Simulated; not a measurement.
# Al2O3 (Corundum): a point defect seen from the nuclei (Br on an O site)

How do the nuclei near a point defect see it? The defect is Br on an O site in Al2O3 (Corundum) (cell charge +1), first unrelaxed. The cell is a supercell built from a refined structure from the COD. Planned: a single point, then a relaxation, then a check of method with width, then r2SCAN.

Program: an electronic-structure code. Level of theory: DFT, PBE, plane-wave PAW, default files, scalar-relativistic, as far as a step names no other. These are calculated values, not measurements.

### 1 The starting structure

The structure is monoclinic, space group C2 (No. 5). Conventional cell: a = 10.260 Å, b = 9.521 Å, c = 6.999 Å, α = 90.00°, β = 95.85°, γ = 90.00°. Around Al (site symmetry 1) lie 6 O at 1.85 to 1.97 Å. Around Al (site symmetry 1) lie 5 O at 1.85 to 1.97 Å and 1 Br at 1.97 Å. Al (site symmetry 1) is surrounded by 5 O at 1.85 to 1.97 Å and 1 Br at 1.85 Å. Only part of the 22 independent sites is listed.

Structure file:

```
CELL_PARAMETERS angstrom
-4.76050 -2.74848 4.33187
4.76050 -2.74848 4.33187
0.00000 5.49695 4.33187
ATOMIC_POSITIONS crystal
Al 0.35216 0.35216 0.35216
Al 0.85216 0.85216 0.35216
Al 0.85216 0.35216 0.85216
Al 0.35216 0.85216 0.85216
Al 0.14784 0.14784 0.14784
Al 0.64784 0.64784 0.14784
Al 0.64784 0.14784 0.64784
Al 0.14784 0.64784 0.64784
Al 0.64784 0.64784 0.64784
Al 0.14784 0.14784 0.64784
Al 0.14784 0.64784 0.14784
Al 0.64784 0.14784 0.14784
Al 0.85216 0.85216 0.85216
Al 0.35216 0.35216 0.85216
Al 0.35216 0.85216 0.35216
Al 0.85216 0.35216 0.35216
Br 0.59666 0.40334 0.75000
O 0.09666 0.90334 0.75000
O 0.09666 0.40334 0.25000
O 0.59666 0.90334 0.25000
O 0.75000 0.59666 0.40334
O 0.25000 0.09666 0.40334
O 0.25000 0.59666 0.90334
O 0.75000 0.09666 0.90334
O 0.40334 0.75000 0.59666
O 0.90334 0.25000 0.59666
O 0.90334 0.75000 0.09666
O 0.40334 0.25000 0.09666
O 0.40334 0.59666 0.25000
O 0.90334 0.09666 0.25000
O 0.90334 0.59666 0.75000
O 0.40334 0.09666 0.75000
O 0.25000 0.40334 0.59666
O 0.75000 0.90334 0.59666
O 0.75000 0.40334 0.09666
O 0.25000 0.90334 0.09666
O 0.59666 0.25000 0.40334
O 0.09666 0.75000 0.40334
O 0.09666 0.25000 0.90334
O 0.59666 0.75000 0.90334
```

Atom 17 of the input is the impurity.

### 2 Single point at the given positions

input.yaml

```yaml
crystal:
  lattice:
    - [-4.7605, -2.7484759565, 4.3318666667]
    - [4.7605, -2.7484759565, 4.3318666667]
    - [0.0, 5.4969519129, 4.3318666667]
  atoms:
    - { symbol: Al, position: [0.35216, 0.35216, 0.35216] }
    - { symbol: Al, position: [0.85216, 0.85216, 0.35216] }
    - { symbol: Al, position: [0.85216, 0.35216, 0.85216] }
    - { symbol: Al, position: [0.35216, 0.85216, 0.85216] }
    - { symbol: Al, position: [0.14784, 0.14784, 0.14784] }
    - { symbol: Al, position: [0.64784, 0.64784, 0.14784] }
    - { symbol: Al, position: [0.64784, 0.14784, 0.64784] }
    - { symbol: Al, position: [0.14784, 0.64784, 0.64784] }
    - { symbol: Al, position: [0.64784, 0.64784, 0.64784] }
    - { symbol: Al, position: [0.14784, 0.14784, 0.64784] }
    - { symbol: Al, position: [0.14784, 0.64784, 0.14784] }
    - { symbol: Al, position: [0.64784, 0.14784, 0.14784] }
    - { symbol: Al, position: [0.85216, 0.85216, 0.85216] }
    - { symbol: Al, position: [0.35216, 0.35216, 0.85216] }
    - { symbol: Al, position: [0.35216, 0.85216, 0.35216] }
    - { symbol: Al, position: [0.85216, 0.35216, 0.35216] }
    - { symbol: Br, position: [0.59666, 0.40334, 0.75] }
    - { symbol: O, position: [0.09666, 0.90334, 0.75] }
    - { symbol: O, position: [0.09666, 0.40334, 0.25] }
    - { symbol: O, position: [0.59666, 0.90334, 0.25] }
    - { symbol: O, position: [0.75, 0.59666, 0.40334] }
    - { symbol: O, position: [0.25, 0.09666, 0.40334] }
    - { symbol: O, position: [0.25, 0.59666, 0.90334] }
    - { symbol: O, position: [0.75, 0.09666, 0.90334] }
    - { symbol: O, position: [0.40334, 0.75, 0.59666] }
    - { symbol: O, position: [0.90334, 0.25, 0.59666] }
    - { symbol: O, position: [0.90334, 0.75, 0.09666] }
    - { symbol: O, position: [0.40334, 0.25, 0.09666] }
    - { symbol: O, position: [0.40334, 0.59666, 0.25] }
    - { symbol: O, position: [0.90334, 0.09666, 0.25] }
    - { symbol: O, position: [0.90334, 0.59666, 0.75] }
    - { symbol: O, position: [0.40334, 0.09666, 0.75] }
    - { symbol: O, position: [0.25, 0.40334, 0.59666] }
    - { symbol: O, position: [0.75, 0.90334, 0.59666] }
    - { symbol: O, position: [0.75, 0.40334, 0.09666] }
    - { symbol: O, position: [0.25, 0.90334, 0.09666] }
    - { symbol: O, position: [0.59666, 0.25, 0.40334] }
    - { symbol: O, position: [0.09666, 0.75, 0.40334] }
    - { symbol: O, position: [0.09666, 0.25, 0.90334] }
    - { symbol: O, position: [0.59666, 0.75, 0.90334] }
total_charge: 1
kpoints:
  mp_grid: { grid: [3, 3, 3] }
scf:
  occupations: { method: fermi_dirac, width: 0.01 }
hamiltonian:
  xc: pbe
  pseudopotentials: { kind: paw }
output:
  forces: true
  stress: true
  populations: true
  efg:
    quadrupole_moments_barn: { Al: 0.1466, Br: 0.2579, O: -0.02558 }
    contact_densities: true
```

On the command line:

```bash
> dft run input.yaml --threads 1 --pin off --max-ram 3072MiB --backend cpu --events-out ev --progress --plain --runs-dir out
```

Standard output:

```text
Warning: RAYON_NUM_THREADS=1 ignored (pool sized by the plan → 1); use --threads N
Engine: dft, aarch64-unknown-linux-gnu
Pseudopotentials: kind: paw
Pseudopotential: Al, paw, valence charge 3, recommended cutoff 420 eV (normal), Al.paw
Pseudopotential: Br, paw, valence charge 7, recommended cutoff 420 eV (normal), Br.paw
Pseudopotential: O, paw, valence charge 6, recommended cutoff 420 eV (normal), O.paw
Functional definition: PBE
  parameter kappa = 0.804
  parameter beta = 0.06672455060314922
  exchange = pbe_x(kappa = kappa, mu = beta*pi^2/3)
  correlation = pbe_c(beta = beta)
Crystal: 40 atoms, lattice volume = 340.072 Å³
Basis set: ecut = 420 eV, 6681 PW (Γ), exchange–correlation on 96×96×96 points (8 copies of the dense FFT grid, shifted against one another)
Bands: 136, of which v1, the nominal top of the filled ones, is band 96 counted from 1 (95 counted from 0)
Symmetry: 2 space group operations
Space group: C2 (ITA 5), of the structure as read, at distance tolerance 7.0e-5 Å
k-points: 10 of 27 (time reversal used)
Non-local potential: Al, projectors of the file, l = 0: 2, l = 1: 2, l = 2: 1
Non-local potential: Br, projectors of the file, l = 0: 2, l = 1: 2, l = 2: 2
Non-local potential: O, projectors of the file, l = 0: 2, l = 1: 2, l = 2: 1
PAW form: soft (Blöchl's): semilocal exchange-correlation on the pseudo side does not see the compensation charge
PAW one-centre angular grid: Al, 110 points (default); XC on 64 Gauss nodes
PAW one-centre angular grid: Br, 110 points (default); XC on 64 Gauss nodes
PAW one-centre angular grid: O, 110 points (default); XC on 64 Gauss nodes
Initial density: superposition of atomic densities (neutral atoms scaled as one to the charged cell's electrons: chi_scale 0, normalization atom), corrected by the library's trained network
Initial wavefunctions: pseudopotential atomic-orbital guess
Functional: x = pbe(κ = 0.804, μ = 0.2195149727645171), c = pbe(β = 0.06672455060314922)
SCF iter   1: F=—  HF=-24490.907851 eV  |F-HF|=—  |Δ(HF+E_count)|=         —  Δρ=1.18e-2  dr2=5.18e-1  ethr=1.77e-3  ⟨swp⟩=7.4  Hψ=6820  notcnv=0  defer=203
preconditioner: auto → Resta (q_TF=auto, 2.480 Å⁻¹)  ε∞=3.6  [insulator: Δε(μ)=6.482 eV  Ē_g=17.462 eV  σ=0.010 eV  W_gap=1.00  n_scr=86 (ndim 8)  ℏωp=27.9 eV  f_vac=0.000  D(μ)=0.00/eV (n_scr^D=0)  ε∞_Penn≈3.6]
SCF iter   2: F=—  HF=-24490.768725 eV  |F-HF|=—  |Δ(HF+E_count)|=   1.39e-1  Δρ=3.52e-3  dr2=4.47e-2  ethr=2.70e-4  ⟨swp⟩=3.0  Hψ=2343  notcnv=0  defer=334
SCF iter   3: F=—  HF=-24490.761233 eV  |F-HF|=—  |Δ(HF+E_count)|=   7.49e-3  Δρ=1.89e-3  dr2=1.36e-2  ethr=2.33e-5  ⟨swp⟩=3.0  Hψ=1938  notcnv=0  defer=334
SCF iter   4: F=—  HF=-24490.758163 eV  |F-HF|=—  |Δ(HF+E_count)|=   3.07e-3  Δρ=3.14e-4  dr2=3.05e-4  ethr=7.08e-6  ⟨swp⟩=3.0  Hψ=2117  notcnv=0  defer=334
SCF iter   5: F=—  HF=-24490.758171 eV  |F-HF|=—  |Δ(HF+E_count)|=   8.01e-6  Δρ=2.08e-4  dr2=9.91e-5  ethr=1.59e-7  ⟨swp⟩=2.0  Hψ=2530  notcnv=0  defer=334
SCF iter   6: F=—  HF=-24490.758192 eV  |F-HF|=—  |Δ(HF+E_count)|=   2.17e-5  Δρ=4.00e-5  dr2=3.88e-6  ethr=5.16e-8  ⟨swp⟩=2.1  Hψ=1959  notcnv=0  defer=334
SCF iter   7: F=—  HF=-24490.758194 eV  |F-HF|=—  |Δ(HF+E_count)|=   1.22e-6  Δρ=1.12e-5  dr2=3.20e-7  ethr=2.02e-9  ⟨swp⟩=2.0  Hψ=1982  notcnv=0  defer=334
SCF iter   8: F=—  HF=-24490.758194 eV  |F-HF|=—  |Δ(HF+E_count)|=   7.58e-8  Δρ=6.56e-6  dr2=1.04e-7  ethr=5.21e-11  ⟨swp⟩=19.0  Hψ=9641  notcnv=0
SCF iter   9: F=-24490.758194 eV  HF=-24490.758194 eV  |F-HF|=1.09e-9  |Δ(HF+E_count)|=   1.91e-8  Δρ=1.22e-6  dr2=3.79e-9  ethr=5.21e-11  ⟨swp⟩=4.0  Hψ=3919  notcnv=0
SCF 1 converged in 9 iterations: F = -24490.758194 eV  dr2 = 3.79e-9
SCF converged after 9 iterations
Free energy (F): -24490.758194 eV
Harris-Foulkes:  -24490.758194 eV  (|F-HF|=1.09e-9)
Internal energy: -24490.758194 eV  (E = F + TS)
E sigma→0 (E₀):  -24490.758194 eV
Fermi energy:    11.593849 eV
--- Per-component energies (eV) ---
[... 15 lines left out ...]
--- Forces (eV/Å), atoms counted from 1 ---
  atom   1  Al     0.29318657    -0.20205856    -0.54825443
  atom   2  Al    -0.01037414    -0.23512342     0.10821991
  atom   3  Al    -8.20221866    -0.01421713     7.41458225
  atom   4  Al     0.41355590     0.33249154    -0.05224852
  atom   5  Al    -0.01037414     0.23512342    -0.10821991
  atom   6  Al     0.29318657     0.20205856     0.54825443
  atom   7  Al    -8.20221866     0.01421713    -7.41458225
  atom   8  Al     0.41355590    -0.33249154     0.05224852
  atom   9  Al     8.05584481   -12.17921709     7.47883072
  atom  10  Al    -0.28463746     0.11020377    -0.22307532
  atom  11  Al     0.14972638     0.17221439     0.19353544
  atom  12  Al    -0.48065069     0.69326690     0.12273588
  atom  13  Al    -0.28463746    -0.11020377     0.22307532
  atom  14  Al     8.05584481    12.17921709    -7.47883072
  atom  15  Al     0.14972638    -0.17221439    -0.19353544
  atom  16  Al    -0.48065069    -0.69326690    -0.12273588
  atom  17  Br     0.70143521     0.00000000     0.00000000
  atom  18  O     -0.03928417     0.00000000     0.00000000
  atom  19  O     -0.04407242     0.06323129    -0.00738683
  atom  20  O     -0.04407242    -0.06323129     0.00738683
  atom  21  O     -0.13495029     0.45210155    -0.06630643
  atom  22  O      0.08926802    -0.01432355     0.22359218
  atom  23  O     -0.34783845    -0.24876244    -0.13991850
  atom  24  O      0.29100588    -0.16673176    -0.04944856
  atom  25  O     -0.34783845     0.24876244     0.13991850
  atom  26  O      0.29100588     0.16673176     0.04944856
  atom  27  O      0.08926802     0.01432355    -0.22359218
  atom  28  O     -0.13495029    -0.45210155     0.06630643
  atom  29  O     -0.19021259     0.00000000     0.00000000
  atom  30  O      0.29467887     0.00000000     0.00000000
  atom  31  O     -0.00072369     0.21778279    -0.30648210
  atom  32  O     -0.00072369    -0.21778279     0.30648210
  atom  33  O     -0.24792368     0.08543211     0.34350844
  atom  34  O      0.07501517     0.23962739     0.09927635
  atom  35  O      0.08805280    -0.15336345    -0.28334362
  atom  36  O     -0.08556282    -0.12042400    -0.02331822
  atom  37  O      0.08805280     0.15336345     0.28334362
  atom  38  O     -0.08556282     0.12042400     0.02331822
  atom  39  O      0.07501517    -0.23962739    -0.09927635
  atom  40  O     -0.24792368    -0.08543211    -0.34350844
  max |Σ_I F_I| component: 2.38e-5 eV/Å
--- Stress (GPa, compression-positive) ---
       28.081311       0.000000       0.000000
        0.000000      26.037781      -8.801149
        0.000000      -8.801175      24.601109
  P = ⅓ Tr σ = 26.2401 GPa (262.401 kbar)
--- PAW observables at the nuclei: V_zz in 10²¹ V/m², potentials from the cell's mean, atoms counted from 1 ---
  atom   1  Al V_zz =    +0.593030   η = 0.5749   by run symmetry: allowed   C_q = +2.1022 MHz
            electrostatic potential = -1232.438675 V   contact ρ = 10078.386452 e/Å³
  atom   2  Al V_zz =    +0.604455   η = 0.2816   by run symmetry: allowed   C_q = +2.1427 MHz
            electrostatic potential = -1232.606135 V   contact ρ = 10078.345570 e/Å³
  atom   3  Al V_zz =    -1.153992   η = 0.5447   by run symmetry: allowed   C_q = -4.0906 MHz
            electrostatic potential = -1232.244831 V   contact ρ = 10079.550307 e/Å³
  atom   4  Al V_zz =    +0.591263   η = 0.5508   by run symmetry: allowed   C_q = +2.0959 MHz
            electrostatic potential = -1232.399874 V   contact ρ = 10078.358364 e/Å³
  atom   5  Al V_zz =    +0.604455   η = 0.2816   by run symmetry: allowed   C_q = +2.1427 MHz
            electrostatic potential = -1232.606135 V   contact ρ = 10078.345570 e/Å³
  atom   6  Al V_zz =    +0.593030   η = 0.5749   by run symmetry: allowed   C_q = +2.1022 MHz
            electrostatic potential = -1232.438675 V   contact ρ = 10078.386452 e/Å³
  atom   7  Al V_zz =    -1.153992   η = 0.5447   by run symmetry: allowed   C_q = -4.0906 MHz
            electrostatic potential = -1232.244831 V   contact ρ = 10079.550307 e/Å³
  atom   8  Al V_zz =    +0.591263   η = 0.5508   by run symmetry: allowed   C_q = +2.0959 MHz
            electrostatic potential = -1232.399874 V   contact ρ = 10078.358364 e/Å³
  atom   9  Al V_zz =    -2.514721   η = 0.2898   by run symmetry: allowed   C_q = -8.9141 MHz
            electrostatic potential = -1232.386161 V   contact ρ = 10080.300458 e/Å³
  atom  10  Al V_zz =    +0.690371   η = 0.6584   by run symmetry: allowed   C_q = +2.4472 MHz
            electrostatic potential = -1232.368903 V   contact ρ = 10078.349531 e/Å³
  atom  11  Al V_zz =    +0.563298   η = 0.3007   by run symmetry: allowed   C_q = +1.9968 MHz
            electrostatic potential = -1232.617307 V   contact ρ = 10078.337929 e/Å³
  atom  12  Al V_zz =    +0.650086   η = 0.4904   by run symmetry: allowed   C_q = +2.3044 MHz
            electrostatic potential = -1232.365626 V   contact ρ = 10078.403862 e/Å³
  atom  13  Al V_zz =    +0.690371   η = 0.6584   by run symmetry: allowed   C_q = +2.4472 MHz
            electrostatic potential = -1232.368903 V   contact ρ = 10078.349531 e/Å³
  atom  14  Al V_zz =    -2.514721   η = 0.2898   by run symmetry: allowed   C_q = -8.9141 MHz
            electrostatic potential = -1232.386161 V   contact ρ = 10080.300458 e/Å³
  atom  15  Al V_zz =    +0.563298   η = 0.3007   by run symmetry: allowed   C_q = +1.9968 MHz
            electrostatic potential = -1232.617307 V   contact ρ = 10078.337929 e/Å³
  atom  16  Al V_zz =    +0.650086   η = 0.4904   by run symmetry: allowed   C_q = +2.3044 MHz
            electrostatic potential = -1232.365626 V   contact ρ = 10078.403862 e/Å³
  atom  17  Br V_zz =    -3.866721   η = 0.1325   by run symmetry: allowed   C_q = -24.1128 MHz
            electrostatic potential = -4910.420114 V   contact ρ = 293233.107715 e/Å³
  atom  18  O  V_zz =    -4.177839   η = 0.4898   by run symmetry: allowed   C_q = +2.5841 MHz
            electrostatic potential = -626.415962 V   contact ρ = 2154.298099 e/Å³
  atom  19  O  V_zz =    -3.750451   η = 0.5106   by run symmetry: allowed   C_q = +2.3197 MHz
            electrostatic potential = -626.478811 V   contact ρ = 2154.318225 e/Å³
  atom  20  O  V_zz =    -3.750451   η = 0.5106   by run symmetry: allowed   C_q = +2.3197 MHz
            electrostatic potential = -626.478811 V   contact ρ = 2154.318225 e/Å³
  atom  21  O  V_zz =    -4.256983   η = 0.2980   by run symmetry: allowed   C_q = +2.6330 MHz
            electrostatic potential = -626.167924 V   contact ρ = 2154.416084 e/Å³
  atom  22  O  V_zz =    -3.885367   η = 0.5091   by run symmetry: allowed   C_q = +2.4032 MHz
            electrostatic potential = -626.466309 V   contact ρ = 2154.313781 e/Å³
  atom  23  O  V_zz =    -3.429092   η = 0.7070   by run symmetry: allowed   C_q = +2.1210 MHz
            electrostatic potential = -626.190443 V   contact ρ = 2154.414180 e/Å³
  atom  24  O  V_zz =    -3.913493   η = 0.3233   by run symmetry: allowed   C_q = +2.4206 MHz
            electrostatic potential = -625.908850 V   contact ρ = 2154.528611 e/Å³
  atom  25  O  V_zz =    -3.429092   η = 0.7070   by run symmetry: allowed   C_q = +2.1210 MHz
            electrostatic potential = -626.190443 V   contact ρ = 2154.414180 e/Å³
  atom  26  O  V_zz =    -3.913493   η = 0.3233   by run symmetry: allowed   C_q = +2.4206 MHz
            electrostatic potential = -625.908850 V   contact ρ = 2154.528611 e/Å³
  atom  27  O  V_zz =    -3.885367   η = 0.5091   by run symmetry: allowed   C_q = +2.4032 MHz
            electrostatic potential = -626.466309 V   contact ρ = 2154.313781 e/Å³
  atom  28  O  V_zz =    -4.256983   η = 0.2980   by run symmetry: allowed   C_q = +2.6330 MHz
            electrostatic potential = -626.167924 V   contact ρ = 2154.416084 e/Å³
  atom  29  O  V_zz =    -3.646604   η = 0.5233   by run symmetry: allowed   C_q = +2.2555 MHz
            electrostatic potential = -626.436168 V   contact ρ = 2154.345104 e/Å³
  atom  30  O  V_zz =    -3.687739   η = 0.4652   by run symmetry: allowed   C_q = +2.2809 MHz
            electrostatic potential = -626.481504 V   contact ρ = 2154.319733 e/Å³
  atom  31  O  V_zz =    -4.094649   η = 0.6774   by run symmetry: allowed   C_q = +2.5326 MHz
            electrostatic potential = -626.015353 V   contact ρ = 2154.474799 e/Å³
  atom  32  O  V_zz =    -4.094649   η = 0.6774   by run symmetry: allowed   C_q = +2.5326 MHz
            electrostatic potential = -626.015353 V   contact ρ = 2154.474799 e/Å³
  atom  33  O  V_zz =    -2.691035   η = 0.7247   by run symmetry: allowed   C_q = +1.6645 MHz
            electrostatic potential = -625.992639 V   contact ρ = 2154.519120 e/Å³
  atom  34  O  V_zz =    -4.034444   η = 0.5019   by run symmetry: allowed   C_q = +2.4954 MHz
            electrostatic potential = -626.341291 V   contact ρ = 2154.300956 e/Å³
  atom  35  O  V_zz =    -3.980351   η = 0.5170   by run symmetry: allowed   C_q = +2.4619 MHz
            electrostatic potential = -626.063417 V   contact ρ = 2154.427956 e/Å³
  atom  36  O  V_zz =    -3.931169   η = 0.5146   by run symmetry: allowed   C_q = +2.4315 MHz
            electrostatic potential = -626.548207 V   contact ρ = 2154.306918 e/Å³
  atom  37  O  V_zz =    -3.980351   η = 0.5170   by run symmetry: allowed   C_q = +2.4619 MHz
            electrostatic potential = -626.063417 V   contact ρ = 2154.427956 e/Å³
  atom  38  O  V_zz =    -3.931169   η = 0.5146   by run symmetry: allowed   C_q = +2.4315 MHz
            electrostatic potential = -626.548207 V   contact ρ = 2154.306918 e/Å³
  atom  39  O  V_zz =    -4.034444   η = 0.5019   by run symmetry: allowed   C_q = +2.4954 MHz
            electrostatic potential = -626.341291 V   contact ρ = 2154.300956 e/Å³
  atom  40  O  V_zz =    -2.691035   η = 0.7247   by run symmetry: allowed   C_q = +1.6645 MHz
            electrostatic potential = -625.992639 V   contact ρ = 2154.519120 e/Å³
--- Band table (eV; the first three rows and the last of 10) ---
[... 4 lines left out ...]
--- Löwdin populations: 40 sites ---
  site symbol       q [e]
     0     Al      1.7067
     1     Al      1.6930
     2     Al      1.8039
     3     Al      1.6952
     4     Al      1.6930
     5     Al      1.7067
     6     Al      1.8039
     7     Al      1.6952
     8     Al      1.8489
     9     Al      1.6905
    10     Al      1.6930
    11     Al      1.7048
    12     Al      1.6905
    13     Al      1.8489
    14     Al      1.6930
    15     Al      1.7048
    16     Br      6.5053
    17      O      6.7889
    18      O      6.7904
    19      O      6.7904
    20      O      6.7897
    21      O      6.7899
    22      O      6.7919
    23      O      6.7979
    24      O      6.7919
    25      O      6.7979
    26      O      6.7899
    27      O      6.7897
    28      O      6.7916
    29      O      6.7904
    30      O      6.7917
    31      O      6.7917
    32      O      6.7940
    33      O      6.7860
    34      O      6.7970
    35      O      6.7903
    36      O      6.7970
    37      O      6.7903
    38      O      6.7860
    39      O      6.7940
  spilling = 0.008406 (of n_electrons = 192.000000)
```

Wall time 94 s (1 thread of Arm Neoverse V2, shared host); peak memory 0.77 GiB.

The run ends with gap on the mesh 6.36 eV, largest force 16.406 eV/Å, pressure 26.2 GPa.

Like atoms gathered into sites: 12 of 22, those nearest the defect, the farthest of each element and the two largest gradients.

```
site   atoms  distance from the defect (Å)  V_zz (10²¹ V/m²)     η     C_Q (MHz)
  Br      17                          0.00             -3.87  0.13  -24.1 (⁸¹Br)
 Al9   9, 14                          1.85             -2.51  0.29  -8.91 (²⁷Al)
 Al3    3, 7                          1.97             -1.15  0.54  -4.09 (²⁷Al)
 O24  24, 26                          2.53             -3.91  0.32    2.42 (¹⁷O)
 O31  31, 32                          2.62             -4.09  0.68    2.53 (¹⁷O)
 O35  35, 37                          2.73             -3.98  0.52    2.46 (¹⁷O)
 O33  33, 40                          2.73             -2.69  0.72    1.66 (¹⁷O)
 O21  21, 28                          2.86             -4.26  0.30    2.63 (¹⁷O)
 O23  23, 25                          2.86             -3.43  0.71    2.12 (¹⁷O)
 Al2    2, 5                          4.43              0.60  0.28   2.14 (²⁷Al)
 O18      18                          4.76             -4.18  0.49    2.58 (¹⁷O)
 O36  36, 38                          4.81             -3.93  0.51    2.43 (¹⁷O)
```

Conventions: |V_zz| ≥ |V_yy| ≥ |V_xx|, η = (V_xx − V_yy)/V_zz, C_Q = eQV_zz/h. Quadrupole moments are those of Pyykkö's year-2017 table.

Direction of the V_zz axis (Cartesian unit vector):

```
site  atom      x      y      z
 Al1     1   0.04   0.25   0.97
 Al2     2   0.11  -0.07   0.99
 Al3     3   0.89   0.09  -0.46
 Al4     4   0.05  -0.21   0.98
 Al9     9  -0.49   0.75  -0.43
Al10    10  -0.34  -0.08   0.94
Al11    11   0.01   0.13   0.99
Al12    12   0.18   0.25   0.95
  Br    17   0.00   0.81   0.58
 O18    18   0.00   0.72   0.69
```

(Part 1 of 4 ends here.)
